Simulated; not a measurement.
# W: a two-dimensional strain map, part 2 of 2

Aim: for W, strain the cell in the xy plane and along z independently.

DFT r2SCAN, scalar-relativistic, plane waves, PAW.

## Step 7: p = 0.000, q = -0.080

Contents of input.yaml:

```yaml
crystal:
  lattice:
    - [5.0530320341, 0.0, 0.0]
    - [0.0, 5.0530320341, 0.0]
    - [0.0, 0.0, 4.6487894714]
  atoms:
    - { symbol: W, position: [0.0, 0.0, 0.0] }
    - { symbol: W, position: [0.5, 0.5, 0.5] }
    - { symbol: W, position: [0.0, 0.5, 0.25] }
    - { symbol: W, position: [0.0, 0.5, 0.75] }
    - { symbol: W, position: [0.25, 0.0, 0.5] }
    - { symbol: W, position: [0.75, 0.0, 0.5] }
    - { symbol: W, position: [0.5, 0.75, 0.0] }
    - { symbol: W, position: [0.5, 0.25, 0.0] }
basis:
  ecutwfc: 500
kpoints:
  mp_grid: { grid: [8, 8, 8] }
hamiltonian:
  xc: r2scan
scf:
  occupations: { method: gaussian, width: 0.15 }
output:
  forces: true
  stress: true
  eigenvalues: true
  write_density: true
  write_potential: true
  elf: true
  volumetric_format: npy
```

Run with:

```console
dft run input.yaml --threads 2 --pin off --max-ram 5120MiB --backend cpu --events-out ev --progress --plain --runs-dir out
```

The log of the run:

```text
Warning: RAYON_NUM_THREADS=2 ignored (pool sized by the plan → 2); use --threads N
Engine: dft, aarch64-unknown-linux-gnu
Pseudopotentials: kind: paw
Pseudopotential: W, paw, valence charge 14, recommended cutoff 500 eV (meta_gga), W.paw
Functional definition: r2SCAN
  parameter k0 = 0.174
  parameter k1 = 0.065
  parameter a1 = 4.9479
  exchange = r2scan_x(k0 = k0, k1 = k1, a1 = a1)
  correlation = r2scan_c
Crystal: 8 atoms, lattice volume = 118.698 Å³
Basis set: ecut = 500 eV, 3053 PW (Γ), exchange–correlation on 160×160×144 points (64 copies of the dense FFT grid, shifted against one another)
Bands: 68, of which v1, the nominal top of the filled ones, is band 56 counted from 1 (55 counted from 0)
Symmetry: 16 space group operations
Space group: P42/mmc (ITA 131), of the structure as read, at distance tolerance 4.9e-5 Å
k-points: 75 of 512
Non-local potential: W, projectors of the file, l = 0: 3, l = 1: 2, l = 2: 2, l = 3: 1
PAW form: soft (Blöchl's): semilocal exchange-correlation on the pseudo side does not see the compensation charge
PAW frozen core: W, regenerated for the run's functional (the file was generated under x = pbe(κ = 0.804, μ = 0.2195149727645171), c = pbe(β = 0.06672455060314922))
PAW one-centre angular grid: W, 590 points (default); XC on 160 Gauss nodes
Initial density: superposition of atomic densities (neutral atoms: chi_scale 0, normalization atom), corrected by the library's trained network
Initial wavefunctions: pseudopotential atomic-orbital guess
Functional: x = r2scan, c = r2scan; τ floored in thin density (d = 2e-4 eV/Å³)
SCF iter   1: F=—  HF=-83175.323809 eV  |F-HF|=—  |Δ(HF+E_count)|=         —  Δρ=8.31e-3  dr2=7.89e-2  dr2_τ=5.24e-1  ethr=1.77e-3  ⟨swp⟩=4.7  Hψ=18982  notcnv=0
preconditioner: auto → Kerker (q_TF=auto, 2.702 Å⁻¹)  [metal: Δε(μ)=0.039 eV  Ē_g=5.826 eV  σ=0.150 eV  W_gap=0.15  n_scr=30 (ndim 8)  ℏωp=23.6 eV  f_vac=0.000  D(μ)=3.11/eV (n_scr^D=18)]
SCF iter   2: F=—  HF=-83175.528306 eV  |F-HF|=—  |Δ(HF+E_count)|=   2.04e-1  Δρ=5.17e-3  dr2=1.48e-2  dr2_τ=2.70e-3  ethr=7.05e-5  ⟨swp⟩=2.1  Hψ=8169  notcnv=0  defer=1
SCF iter   3: F=—  HF=-83175.534400 eV  |F-HF|=—  |Δ(HF+E_count)|=   6.09e-3  Δρ=1.25e-3  dr2=1.23e-3  dr2_τ=4.20e-4  ethr=1.33e-5  ⟨swp⟩=2.0  Hψ=6559  notcnv=0  defer=1
SCF iter   4: F=—  HF=-83175.534843 eV  |F-HF|=—  |Δ(HF+E_count)|=   4.42e-4  Δρ=1.99e-4  dr2=3.53e-5  dr2_τ=4.57e-6  ethr=1.09e-6  ⟨swp⟩=2.0  Hψ=6715  notcnv=0  defer=1
SCF iter   5: F=—  HF=-83175.534849 eV  |F-HF|=—  |Δ(HF+E_count)|=   6.15e-6  Δρ=4.68e-5  dr2=3.21e-6  dr2_τ=1.12e-6  ethr=3.15e-8  ⟨swp⟩=2.0  Hψ=7758  notcnv=0  defer=1
SCF iter   6: F=—  HF=-83175.534849 eV  |F-HF|=—  |Δ(HF+E_count)|=   1.60e-7  Δρ=1.37e-5  dr2=3.34e-7  dr2_τ=8.69e-8  ethr=2.87e-9  ⟨swp⟩=2.0  Hψ=6626  notcnv=0  defer=1
SCF iter   7: F=-83175.534849 eV  HF=-83175.534849 eV  |F-HF|=3.10e-9  |Δ(HF+E_count)|=   2.39e-8  Δρ=3.59e-6  dr2=1.51e-8  dr2_τ=3.30e-9  ethr=8.93e-11  ⟨swp⟩=14.4  Hψ=34749  notcnv=0
SCF 1 converged in 7 iterations: F = -83175.534849 eV  dr2 = 1.51e-8
SCF converged after 7 iterations
Free energy (F): -83175.534849 eV
Harris-Foulkes:  -83175.534849 eV  (|F-HF|=3.10e-9)
Internal energy: -83175.501080 eV  (E = F + TS)
E sigma→0 (E₀):  -83175.517964 eV
Entropy (-TS):   -0.033769 eV (-4.221 meV/atom)
Fermi energy:    23.993672 eV
--- Per-component energies (eV) ---
  E_band       = -580.548956
  E_kinetic    = 3643.141647
  E_local      = -4520.277121  (includes V_loc(G=0)·N_el)
  E_nonlocal   = 14.894478
  E_hartree    = 1670.020725
  E_xc         = -2004.522314
  E_vxc        = -2097.051578  (∫ρ·V_xc dr)
  E_paw        = -68749.444466  (= ΣΔE_a)
  E_vpaw       = -1069.839307  (= ΣTr[D̂ρ^β])
  E_aug_tail   = -0.000387  (compensation charges beyond the density's cutoff)
  E_vtau       = 108.541146  (kinetic-family band-sum trace: ∫τ·v_τ [+ j·A + Jᵃ·Aᵃ] dr)
  E_ewald      = -13224.610052
  E_core_change = -4.703590  (= ΣΔE_core)
  E_smearing   = -0.033769  (= −TS)
  E_closure    = 0.000000  (closes the sum)
  Σ components = -83175.534849   (vs F -83175.534849, Δ=0.00e0)
--- Forces (eV/Å), atoms counted from 1 ---
  atom   1  W      0.00000000     0.00000000     0.00000000
  atom   2  W      0.00000000     0.00000000     0.00000000
  atom   3  W      0.00000000     0.00000000     0.00000000
  atom   4  W      0.00000000     0.00000000     0.00000000
  atom   5  W      0.19858291     0.00000000     0.00000000
  atom   6  W     -0.19858291     0.00000000     0.00000000
  atom   7  W      0.00000000     0.19858291     0.00000000
  atom   8  W      0.00000000    -0.19858291     0.00000000
  max |Σ_I F_I| component: 5.55e-17 eV/Å
--- Stress (GPa, compression-positive) ---
       17.043916       0.000000       0.000000
        0.000000      17.043916       0.000000
        0.000000       0.000000      67.352683
  P = ⅓ Tr σ = 33.8135 GPa (338.135 kbar)
--- Band table (eV; the first three rows and the last of 75) ---
  k-point 0: bands = ["-51.9555", "-51.7243", "-51.6537", "-51.5242", "-51.5064", "-51.5064", "-51.2772", "-51.2536", "-17.4485", "-16.3798", "-16.1744", "-16.1244", "-16.0269", "-16.0269", "-15.6630", "-15.5056", "-15.5056", "-15.2749", "-15.1987", "-15.1987", "-15.0742", "-15.0742", "-15.0614", "-14.8243", "-14.8243", "-14.7511", "-14.7511", "-14.5280", "-14.4044", "-14.3313", "-14.3313", "-13.8312", "13.7727", "17.3032", "17.4513", "18.5708", "18.7061", "18.7061", "19.0376", "19.3329", "19.7823", "20.1131", "20.1131", "20.3672", "20.3672", "20.7551", "20.9821", "21.4586", "21.4808", "21.4808", "21.6551", "22.3839", "22.4504", "22.7662", "23.2337", "23.2337", "23.3972", "25.7309", "25.7604", "25.7604", "25.9269", "25.9770", "25.9770", "26.0590", "26.3274", "27.2469", "27.8849", "28.3330"]
  k-point 1: bands = ["-51.9398", "-51.7201", "-51.6549", "-51.5411", "-51.5064", "-51.5064", "-51.2778", "-51.2559", "-17.3305", "-16.4049", "-16.2044", "-16.0618", "-16.0136", "-16.0136", "-15.5919", "-15.5604", "-15.5604", "-15.2668", "-15.1703", "-15.1703", "-15.0993", "-15.0993", "-15.0697", "-14.8015", "-14.8015", "-14.7293", "-14.7293", "-14.5480", "-14.4716", "-14.3357", "-14.3357", "-13.9910", "13.9663", "17.3560", "17.5593", "18.2164", "18.7393", "18.7393", "19.4607", "19.5699", "19.8025", "19.8950", "19.8950", "20.5581", "20.5581", "20.5864", "20.6575", "21.3897", "21.5120", "21.5120", "21.5791", "22.0996", "22.8875", "22.9423", "23.2327", "23.2327", "23.6379", "24.8290", "25.6694", "25.6913", "25.6913", "26.2244", "26.2244", "26.3584", "26.9711", "27.2784", "27.8058", "28.5680"]
  k-point 2: bands = ["-51.8949", "-51.7084", "-51.6598", "-51.5882", "-51.5064", "-51.5064", "-51.2790", "-51.2619", "-16.9888", "-16.4448", "-16.2698", "-15.9811", "-15.9811", "-15.8957", "-15.6506", "-15.6506", "-15.4272", "-15.2439", "-15.2145", "-15.2145", "-15.0931", "-15.0811", "-15.0811", "-14.7540", "-14.7540", "-14.6766", "-14.6766", "-14.6625", "-14.6114", "-14.4239", "-14.3478", "-14.3478", "14.5132", "17.1664", "17.8646", "18.0639", "18.7582", "18.7582", "19.6219", "19.7147", "19.7147", "19.8609", "19.9851", "20.2455", "20.4503", "20.6211", "20.6211", "21.1872", "21.8696", "21.8696", "22.0117", "22.1571", "22.8648", "23.1344", "23.1519", "23.1519", "23.8370", "24.2474", "25.5501", "25.5967", "25.5967", "26.3176", "26.3176", "26.4914", "26.4987", "27.5097", "28.4639", "28.4639"]
  k-point 74: bands = ["-51.7386", "-51.7386", "-51.5932", "-51.5932", "-51.5924", "-51.5924", "-51.2818", "-51.2818", "-15.9129", "-15.9129", "-15.8045", "-15.8045", "-15.7828", "-15.7828", "-15.6090", "-15.6090", "-15.3179", "-15.3179", "-15.2574", "-15.2574", "-15.2442", "-15.2442", "-15.1684", "-15.1684", "-15.0801", "-15.0801", "-14.8761", "-14.8761", "-14.6879", "-14.6879", "-14.6825", "-14.6825", "18.2188", "18.2188", "18.2424", "18.2424", "18.2674", "18.2674", "19.0357", "19.0357", "19.9786", "19.9786", "20.2560", "20.2560", "20.9856", "20.9856", "21.0195", "21.0195", "21.4012", "21.4012", "22.1549", "22.1549", "22.4395", "22.4395", "23.1777", "23.1777", "25.2341", "25.2341", "25.6076", "25.6076", "25.6160", "25.6160", "27.3579", "27.3579", "27.5792", "27.5792", "27.9859", "27.9859"]
```

Wall time 51 s (2 threads of Arm Neoverse V1, shared host); peak memory 0.94 GiB.

Density in a lattice plane of the grid's cell (edges 5.05 and 4.65 Å, at 0.000 of the third edge), which holds W.

Values in e/Å³, 12 rows by 12 columns:
```
5.41 4.12 1.05 0.39 0.37 0.43 0.48 0.43 0.37 0.39 1.05 4.12
2.06 1.26 0.52 0.37 0.34 0.34 0.35 0.34 0.34 0.37 0.52 1.26
0.54 0.50 0.48 0.47 0.39 0.32 0.31 0.32 0.39 0.47 0.48 0.50
0.46 0.56 1.23 1.99 1.18 0.45 0.35 0.45 1.18 1.99 1.23 0.56
0.53 1.11 3.99 5.39 4.06 1.07 0.48 1.07 4.06 5.39 3.99 1.11
0.59 1.66 5.04 3.82 5.04 1.65 0.58 1.65 5.04 3.82 5.04 1.66
0.53 1.11 3.99 5.39 4.06 1.07 0.48 1.07 4.06 5.39 3.99 1.11
0.46 0.56 1.23 1.99 1.18 0.45 0.35 0.45 1.18 1.99 1.23 0.56
0.54 0.50 0.48 0.47 0.39 0.32 0.31 0.32 0.39 0.47 0.48 0.50
2.06 1.26 0.52 0.37 0.34 0.34 0.35 0.34 0.34 0.37 0.52 1.26
5.41 4.12 1.05 0.39 0.37 0.43 0.48 0.43 0.37 0.39 1.05 4.12
3.52 5.14 1.56 0.42 0.39 0.49 0.58 0.49 0.39 0.42 1.56 5.14
```
Columns run along the first of these edges and rows up along the second, over one cell in 12 and 12 even steps from the bottom left corner. Atoms in the plane (fractional): W at (0.00, 0.00), W at (0.25, 0.50), W at (0.75, 0.50).

ELF in the same plane.

Ten even steps from ' ' (0.00) to '@' (0.71):
```
--**@@@@++--++####**++++==++++**####++--++@@@@**
@@@@@@##====**####**++++++++++**####**====##@@@@
%%##++==--++**######**++++++**######**++--==++##
==========++++++++++**********++++++++++========
**++++==========----==++**++==----==========++++
##**====++##%%##++----==++==----++##%%##++====**
**++==**%%@@@@@@@@**====++====**@@@@@@@@%%**==++
++==**%%@@**==**@@@@**======**@@@@**==**@@%%**==
++==##@@%%::  ::%%@@##======##@@%%::  ::%%@@##==
++==**%%@@**==**@@@@**======**@@@@**==**@@%%**==
**++==**%%@@@@@@@@**====++====**@@@@@@@@%%**==++
##**====++##%%##++----==++==----++##%%##++====**
**++++==========----==++**++==----==========++++
==========++++++++++**********++++++++++========
%%##++==--++**######**++++++**######**++--==++##
@@@@@@##====**####**++++++++++**####**====##@@@@
--**@@@@++--++####**++++==++++**####++--++@@@@**
  ::%%@@**--==**##**++++==++++**##**==--**@@%%::
```
Columns run along the first of these edges and rows up along the second, over one cell in 24 and 18 even steps from the bottom left corner. Atoms in the plane (fractional): W at (0.00, 0.00), W at (0.25, 0.50), W at (0.75, 0.50).

Both are smooth fields of the valence electrons: close to the nuclei they are not physical.

Maxima of ELF outside the ion cores: 0.56 between the atoms, 1.7 Å from W.

## Step 8: Point p = 0.000, q = 0.080

Edit input.yaml of step 7 so:

```diff
@@ -4,3 +4,3 @@
     - [0.0, 5.0530320341, 0.0]
-    - [0.0, 0.0, 4.6487894714]
+    - [0.0, 0.0, 5.4572745968]
   atoms:
@@ -26,5 +26 @@
   eigenvalues: true
-  write_density: true
-  write_potential: true
-  elf: true
-  volumetric_format: npy
```

Run with:

```console
dft run input.yaml --threads 2 --pin off --max-ram 5120MiB --backend cpu --events-out ev --progress --plain --runs-dir out
```

The log of the run, cut to the lines that bear on the results:

```text
[...]
SCF converged after 7 iterations
Free energy (F): -83176.218280 eV
[...]
E sigma→0 (E₀):  -83176.203087 eV
Entropy (-TS):   -0.030384 eV (-3.798 meV/atom)
Fermi energy:    19.978749 eV
[...]
--- Forces (eV/Å), atoms counted from 1 ---
  atom   1  W      0.00000000    -0.00000000     0.00000000
  atom   2  W      0.00000000     0.00000000    -0.00000000
  atom   3  W     -0.00000000     0.00000000     0.00000000
  atom   4  W      0.00000000     0.00000000    -0.00000000
  atom   5  W      0.01711222     0.00000000     0.00000000
  atom   6  W     -0.01711222     0.00000000    -0.00000000
  atom   7  W     -0.00000000     0.01711222     0.00000000
  atom   8  W      0.00000000    -0.01711222    -0.00000000
[...]
--- Stress (GPa, compression-positive) ---
      -10.204268      -0.000000      -0.000000
       -0.000000     -10.204268       0.000000
       -0.000000       0.000000     -36.176656
  P = ⅓ Tr σ = -18.8617 GPa (-188.617 kbar)
--- Band table (eV; the first three rows and the last of 75) ---
[...]
```

Wall time 44 s (2 threads of Arm Neoverse V1, shared host); peak memory 1 GiB.

## Step 9: p = 0.080, q = -0.080

Edit input.yaml of step 8 so:

```diff
@@ -2,5 +2,5 @@
   lattice:
-    - [5.0530320341, 0.0, 0.0]
-    - [0.0, 5.0530320341, 0.0]
-    - [0.0, 0.0, 5.4572745968]
+    - [5.4572745968, 0.0, 0.0]
+    - [0.0, 5.4572745968, 0.0]
+    - [0.0, 0.0, 4.6487894714]
   atoms:
```

Run with:

```console
dft run input.yaml --threads 2 --pin off --max-ram 5120MiB --backend cpu --events-out ev --progress --plain --runs-dir out
```

The log of the run, cut to the lines that bear on the results:

```text
[...]
SCF converged after 7 iterations
Free energy (F): -83174.264747 eV
[...]
E sigma→0 (E₀):  -83174.240038 eV
Entropy (-TS):   -0.049417 eV (-6.177 meV/atom)
Fermi energy:    20.125273 eV
[...]
--- Forces (eV/Å), atoms counted from 1 ---
  atom   1  W      0.00000000     0.00000000     0.00000000
  atom   2  W      0.00000000     0.00000000     0.00000000
  atom   3  W      0.00000000     0.00000000    -0.00000000
  atom   4  W      0.00000000     0.00000000     0.00000000
  atom   5  W      0.12467974     0.00000000     0.00000000
  atom   6  W     -0.12467974     0.00000000     0.00000000
  atom   7  W      0.00000000     0.12467974     0.00000000
  atom   8  W      0.00000000    -0.12467974     0.00000000
[...]
--- Stress (GPa, compression-positive) ---
      -29.444586       0.000000       0.000000
        0.000000     -29.444586       0.000000
        0.000000       0.000000      22.621696
  P = ⅓ Tr σ = -12.0892 GPa (-120.892 kbar)
--- Band table (eV; the first three rows and the last of 75) ---
[...]
```

It took 43 s on 2 threads of Arm Neoverse V1, shared host; peak memory 1 GiB.

## Step 10: At p = 0.080, q = 0.000

Edit input.yaml of step 9 so:

```diff
@@ -4,3 +4,3 @@
     - [0.0, 5.4572745968, 0.0]
-    - [0.0, 0.0, 4.6487894714]
+    - [0.0, 0.0, 5.0530320341]
   atoms:
```

Run with:

```console
dft run input.yaml --threads 2 --pin off --max-ram 5120MiB --backend cpu --events-out ev --progress --plain --runs-dir out
```

The log of the run, cut to the lines that bear on the results:

```text
[...]
SCF converged after 8 iterations
Free energy (F): -83174.320006 eV
[...]
E sigma→0 (E₀):  -83174.303207 eV
Entropy (-TS):   -0.033598 eV (-4.200 meV/atom)
Fermi energy:    18.224256 eV
[...]
--- Forces (eV/Å), atoms counted from 1 ---
  atom   1  W      0.00000000    -0.00000000     0.00000000
  atom   2  W     -0.00000000     0.00000000     0.00000000
  atom   3  W      0.00000000     0.00000000     0.00000000
  atom   4  W      0.00000000     0.00000000     0.00000000
  atom   5  W     -0.08908284     0.00000000     0.00000000
  atom   6  W      0.08908284     0.00000000     0.00000000
  atom   7  W      0.00000000    -0.08908284     0.00000000
  atom   8  W      0.00000000     0.08908284     0.00000000
[...]
--- Stress (GPa, compression-positive) ---
      -40.751951       0.000000       0.000000
        0.000000     -40.751951       0.000000
        0.000000       0.000000     -18.812183
  P = ⅓ Tr σ = -33.4387 GPa (-334.387 kbar)
--- Band table (eV; the first three rows and the last of 75) ---
[...]
```

Wall time 47 s (2 threads of Arm Neoverse V1, shared host); peak memory 1.1 GiB.

## Step 11: All points together

Energy above the undisturbed cell in meV/atom; points alike by symmetry are filled in, and a dash was not computed:

```csv
p \ q,-0.080,-0.040,0.000,0.040,0.080
-0.080,1181.3,–,640.7,–,551.1
-0.040,–,–,–,–,–
0.000,249.6,–,0.0,–,164.2
0.040,–,–,–,–,–
0.080,408.4,–,401.5,–,–
```

Pressure in GPa:

```
 p \ q  -0.080  -0.040  0.000  0.040  0.080
-0.080   130.3       –   76.5      –   42.6
-0.040       –       –      –      –      –
 0.000    33.8       –    0.0      –  -18.9
 0.040       –       –      –      –      –
 0.080   -12.1       –  -33.4      –      –
```

## Step 12: What came out

What follows sums up all 2 parts.

| quantity | value |
| --- | --- |
| highest point | 1181.3 meV/atom at (p, q) = (-0.080, -0.080) |
| lowest point away from the origin | 164.2 meV/atom at (0.000, 0.080) |

What this shows: The undisturbed cell is the lowest computed point. The runs treat W without spin-orbit coupling.
